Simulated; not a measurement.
**H6NPSi2: reading failed and doubtful runs**

3 inputs were typed for H6NPSi2. Each is run as it stands; the log then has to tell whether the result can be used.

Method: the settings change from run to run; program: unnamed code, Gaussian basis.

### Step 1. The molecule

The geometry comes from an earlier relaxation with PBE0-D4 in a triple-zeta def2 set; it is a stationary point, not always the lowest conformer.

SMILES `[SiH3]N1[SiH2]P1`, 10 atoms, charge 0, spin multiplicity 1.

Atoms are counted from 1 here; the program's logs count them from 0.

Bond lengths: Si1–N2 1.715 Å, Si1–H5 1.487 Å, Si1–H6 1.486 Å, Si1–H7 1.490 Å, N2–Si3 1.709 Å, N2–P4 1.782 Å, Si3–P4 2.183 Å, Si3–H8 1.479 Å, Si3–H9 1.481 Å, P4–H10 1.437 Å. Angles: N2–Si1–H5 109.6°, N2–Si1–H6 108.3°, N2–Si1–H7 112.0°, H5–Si1–H6 110.2°, H5–Si1–H7 108.0°, H6–Si1–H7 108.7°, Si1–N2–Si3 149.0°, Si1–N2–P4 131.7°, Si3–N2–P4 77.4°, N2–Si3–P4 52.8°, N2–Si3–H8 117.3°, N2–Si3–H9 117.9°, P4–Si3–H8 121.3°, P4–Si3–H9 121.6°, H8–Si3–H9 112.7°, N2–P4–Si3 49.8°, N2–P4–H10 99.7°, Si3–P4–H10 94.5°.

### Step 2. Attempt 1

File in.yaml:

```yaml
crystal:
  periodic: [false, false, false]
  atoms:
    - {symbol: Si, position_ang: [-0.933957, 1.190266, -0.636262]}
    - {symbol: N, position_ang: [-0.094242, -0.232010, -0.174188]}
    - {symbol: Si, position_ang: [0.443185, -1.278899, 1.064465]}
    - {symbol: P, position_ang: [1.193704, -1.162359, -0.981699]}
    - {symbol: H, position_ang: [-1.394184, 1.061791, -2.043881]}
    - {symbol: H, position_ang: [-2.097937, 1.361117, 0.271846]}
    - {symbol: H, position_ang: [-0.071708, 2.401779, -0.542781]}
    - {symbol: H, position_ang: [-0.475960, -2.358713, 1.485952]}
    - {symbol: H, position_ang: [1.185978, -0.684243, 2.199872]}
    - {symbol: H, position_ang: [2.328319, -0.350031, -0.640224]}
basis:
  gaussian: {orbitals: def2-SVPD, final_grid: {core_spheres: 1, valence_spheres: 1, degree: 3}}
hamiltonian: {xc: {name: wB97M-V}}
accuracy: high
output: {forces: true}
```

Command:

```bash
$ dft run in.yaml --threads 2 --pin off --events-out ev --progress --plain --max-ram 4352MiB
```

The program printed:

```text
Functional definition: wB97M-V
  name "wB97M-V"
  cite "Mardirossian & Head-Gordon, J. Chem. Phys. 144, 214110 (2016) doi:10.1063/1.4952647"
  cite "Becke, J. Chem. Phys. 107, 8554 (1997) doi:10.1063/1.475007"
  cite "Vydrov & Van Voorhis, J. Chem. Phys. 133, 244103 (2010) doi:10.1063/1.3521275"
  # Of w^i u^j: cxij and so on, Table III.
  parameter omega = 0.3/bohr
  parameter cx = 0.15
  parameter cx01 = 1.007
  parameter cx10 = 0.259
  parameter css00 = 0.443
  parameter css04 = -1.437
  parameter css10 = -4.535
  parameter css20 = -3.390
  parameter css43 = 4.278
  parameter cos00 = 1.000
  parameter cos10 = 1.358
  parameter cos20 = 2.924
  parameter cos21 = -8.812
  parameter cos60 = -1.390
  parameter cos61 = 9.142
  parameter b = 6.0
  parameter c = 0.01
  gx(w, u) = 1 - cx + cx01*u + cx10*w
  gss(w, u) = css00 + css04*u^4 + css10*w + css20*w^2 + css43*w^4*u^3
  gos(w, u) = cos00 + cos10*w + (cos20 + cos21*u)*w^2 + (cos60 + cos61*u)*w^6
  exchange = spin_sum(e_x_unif_sr(omega)*gx(b97_w, b97_u_x)) + cx*exact_x_sr(omega) + exact_x_lr(omega)
  correlation = spin_sum(e_c_pw_mod_same_spin*gss(b97_w, b97_u_same))
      + integral(e_c_pw_mod_opposite_spin*gos(b97_w_opposite, b97_u_opposite)) + vv10(b, c)
2804 factors; integrals over basis functions are off by at most 4.0e-9 eV
589 factors; integrals over basis functions are off by at most 2.2e-9 eV
mean field evaluation 1: about -26616.8185 eV, gradient 4.1e1 eV
mean field evaluation 2: about -26614.9762 eV, gradient 5.0e1 eV
mean field evaluation 4: about -26620.2372 eV, gradient 6.9e-1 eV
mean field evaluation 8: about -26597.1257 eV, gradient 4.9e0 eV
mean field evaluation 16: about -26597.2452 eV, gradient 3.1e-3 eV
mean field -26597.24523524 eV, -977.4307341348 hartree, gradient 8.1e-8 eV, S^2 0.000000; 0 other end points of the search recorded, 0 dependent functions left out
the calculation of the forces begins
reference -26597.24524921 eV, -977.4307346481 hartree; 28, 28 occupied and 112, 112 virtual orbitals, 2804 factors
Total energy: -26597.24524921 eV, -977.4307346481 hartree
Atom 0 at    -0.933957     1.190266    -0.636262 Å, force     2.104200    -4.261653     1.751736 eV/Å
Atom 1 at    -0.094242    -0.232010    -0.174188 Å, force     2.082818    -0.192117     1.514827 eV/Å
Atom 2 at     0.443185    -1.278899     1.064465 Å, force    -2.447196     4.874147    -4.736944 eV/Å
Atom 3 at     1.193704    -1.162359    -0.981699 Å, force    -3.987847     1.035703     3.091939 eV/Å
Atom 4 at    -1.394184     1.061791    -2.043881 Å, force    -0.257292     0.473935    -0.349031 eV/Å
Atom 5 at    -2.097937     1.361117     0.271846 Å, force     1.010553    -0.273362    -0.575044 eV/Å
Atom 6 at    -0.071708     2.401779    -0.542781 Å, force    -0.364542    -1.360839     0.188672 eV/Å
Atom 7 at    -0.475960    -2.358713     1.485952 Å, force     0.737051    -0.136347    -0.254454 eV/Å
Atom 8 at     1.185978    -0.684243     2.199872 Å, force     0.125792    -0.648687    -1.048919 eV/Å
Atom 9 at     2.328319    -0.350031    -0.640224 Å, force     0.996464     0.489221     0.417217 eV/Å
Dipole moment:    -0.028147    -0.100434     0.247331 e Å
```

Run time: 75 s. Hardware: 2 threads of Intel Xeon Platinum 8375C at 2.90GHz, shared host; peak memory 0.78 GiB.

Diagnosis: It ended without an error, which proves nothing about the input. The integration grid is far too coarse. Its energy carries the error of the grid. Cure: drop final_grid and take the default grid.

### Step 3. Attempt 2

File in.yaml:

```yaml
crystal:
  periodic: [true, true, true]
  atoms:
    - {symbol: Si, position_ang: [-0.933957, 1.190266, -0.636262]}
    - {symbol: N, position_ang: [-0.094242, -0.232010, -0.174188]}
    - {symbol: Si, position_ang: [0.443185, -1.278899, 1.064465]}
    - {symbol: P, position_ang: [1.193704, -1.162359, -0.981699]}
    - {symbol: H, position_ang: [-1.394184, 1.061791, -2.043881]}
    - {symbol: H, position_ang: [-2.097937, 1.361117, 0.271846]}
    - {symbol: H, position_ang: [-0.071708, 2.401779, -0.542781]}
    - {symbol: H, position_ang: [-0.475960, -2.358713, 1.485952]}
    - {symbol: H, position_ang: [1.185978, -0.684243, 2.199872]}
    - {symbol: H, position_ang: [2.328319, -0.350031, -0.640224]}
basis:
  gaussian: {orbitals: "6-31G*", final_grid: {core_spheres: 5, valence_spheres: 4, degree: 11}}
hamiltonian: {xc: {name: B2GP-PLYP}}
accuracy: high
output: {forces: true}
```

The command is unchanged.

The program printed:

```text
Error: YAML parse error: error: line 2 column 3: crystal: missing field `lattice` (a structure is typed as `lattice` and `atoms`, a molecule's as `atoms` in Å alone, or read from a run's directory, `checkpoint`)
 --> <input>:2:3
  |
1 | crystal:
2 |   periodic: [true, true, true]
  |   ^ crystal: missing field `lattice` (a structure is typed as `lattice` and `atoms`, a molecule's as `atoms` in Å alone, or read from a run's directory, `checkpoint`)
3 |   atoms:
4 |     - {symbol: Si, position_ang: [-0.933957, 1.190266, -0.636262]}
  |
```

It took 0.05 s on 2 threads of Intel Xeon Platinum 8375C at 2.90GHz, shared host.

Diagnosis: Refused before any calculation. The molecule is marked periodic without a cell. Cure: set periodic to false, or give a lattice.

### Step 4. Attempt 3

File in.yaml:

```yaml
crystal:
  periodic: [false, false, false]
  atoms:
    - {symbol: Si, position_ang: [-1.007315, 1.302153, -0.580877]}
    - {symbol: N, position_ang: [-0.174730, -0.153277, -0.119632]}
    - {symbol: Si, position_ang: [0.444489, -1.360514, 1.045729]}
    - {symbol: P, position_ang: [1.131838, -1.070552, -0.950241]}
    - {symbol: H, position_ang: [-1.341521, 1.038927, -1.970349]}
    - {symbol: H, position_ang: [-2.191524, 1.310555, 0.288007]}
    - {symbol: H, position_ang: [-0.081615, 2.379775, -0.474758]}
    - {symbol: H, position_ang: [-0.509689, -2.262870, 1.442205]}
    - {symbol: H, position_ang: [1.124246, -0.677263, 2.177299]}
    - {symbol: H, position_ang: [2.457596, -0.254270, -0.611934]}
basis:
  gaussian: {orbitals: def2-SVPD}
hamiltonian: {xc: {name: B3LYP}}
relax: {f_tol: 0.0001, max_steps: 2}
output: {forces: true}
```

Same command.

The program printed:

```text
Functional definition: B3LYP
  name "B3LYP"
  cite "Stephens, Devlin, Chabalowski & Frisch, J. Phys. Chem. 98, 11623 (1994) doi:10.1021/j100096a001"
  cite "Becke, Phys. Rev. A 38, 3098 (1988) doi:10.1103/PhysRevA.38.3098"
  cite "Lee, Yang & Parr, Phys. Rev. B 37, 785 (1988) doi:10.1103/PhysRevB.37.785"
  cite "Vosko, Wilk & Nusair, Can. J. Phys. 58, 1200 (1980) doi:10.1139/p80-159"
  parameter a0 = 0.2
  parameter ax = 0.72
  parameter ac = 0.81
  exchange = (1 - a0 - ax)*slater_x + ax*b88_x + a0*exact_x
  correlation = (1 - ac)*vwn_rpa_c + ac*lyp_c
1417 factors; integrals over basis functions are off by at most 3.3e-4 eV
mean field evaluation 1: about -26617.2351 eV, gradient 5.6e1 eV
mean field evaluation 2: about -26579.5322 eV, gradient 1.3e2 eV
mean field evaluation 4: about -26623.8437 eV, gradient 4.1e0 eV
mean field evaluation 8: about -26623.9073 eV, gradient 7.1e-2 eV
mean field evaluation 16: about -26623.9074 eV, gradient 3.5e-5 eV
mean field -26623.90735058 eV, -978.4105488011 hartree, gradient 3.5e-5 eV, S^2 0.000000; 0 other end points of the search recorded, 0 dependent functions left out
the calculation of the forces begins
reference -26623.90765670 eV, -978.4105600511 hartree; 28, 28 occupied and 112, 112 virtual orbitals, 1417 factors
relax step   1: F+E_penalty+E_count = -26623.90735058 eV  Δ(F+E_penalty+E_count) = +0.000e0 eV  max|allowed force component| = 2.979e0 eV/Å  Δτ_max = 0.0000 Å  (26 SCF iters, accepted)
these checks for a lower state are left out or cut short: starts, cluster_reference, orbital_swaps, neighbouring_geometries, increment
1417 factors; integrals over basis functions are off by at most 3.9e-4 eV
mean field -26624.48328027 eV, -978.4317138270 hartree, gradient 1.3e-5 eV, S^2 0.000000; 0 other end points of the search recorded, 0 dependent functions left out
the calculation of the forces begins
reference -26624.48359018 eV, -978.4317252159 hartree; 28, 28 occupied and 112, 112 virtual orbitals, 1417 factors
relax step   2: F+E_penalty+E_count = -26624.48328027 eV  Δ(F+E_penalty+E_count) = -5.759e-1 eV  max|allowed force component| = 9.088e-1 eV/Å  Δτ_max = 0.1653 Å  (29 SCF iters, accepted)
Error: geometry relaxation did not converge after 2 steps: max|allowed force component| = 9.09e-1 eV/Å (threshold 1.0e-4). Raise `relax.max_steps` over both its present limit and 2, loosen `relax.f_tol`, or start from a geometry closer to equilibrium. Where this run's directory can be resumed (`checkpoint.write`), a resume goes on for up to `relax.max_steps` more
```

Run time: 9 s. Hardware: 2 threads of Intel Xeon Platinum 8375C at 2.90GHz, shared host; peak memory 0.37 GiB.

What is wrong: The run did not converge. The relaxation is allowed too few steps for its threshold. The start was also shaken off the relaxed geometry, so there is far to go. To mend it, raise relax.max_steps.

### Step 5. How the tries ended

```
attempt              level          ended                                                      cause    time
      1  wB97M-V/def2-SVPD      converged                     the integration grid is far too coarse    75 s
      2   B2GP-PLYP/6-31G*        refused             the molecule is marked periodic without a cell  0.05 s
      3    B3LYP/def2-SVPD  not converged  the relaxation is allowed too few steps for its threshold     9 s
```

1 converged, 1 refused, 1 not converged. A refusal costs next to no computing time. The dangerous case is the input that converges on a wrong geometry, charge, spin, basis or grid: often only a look at the input shows it.
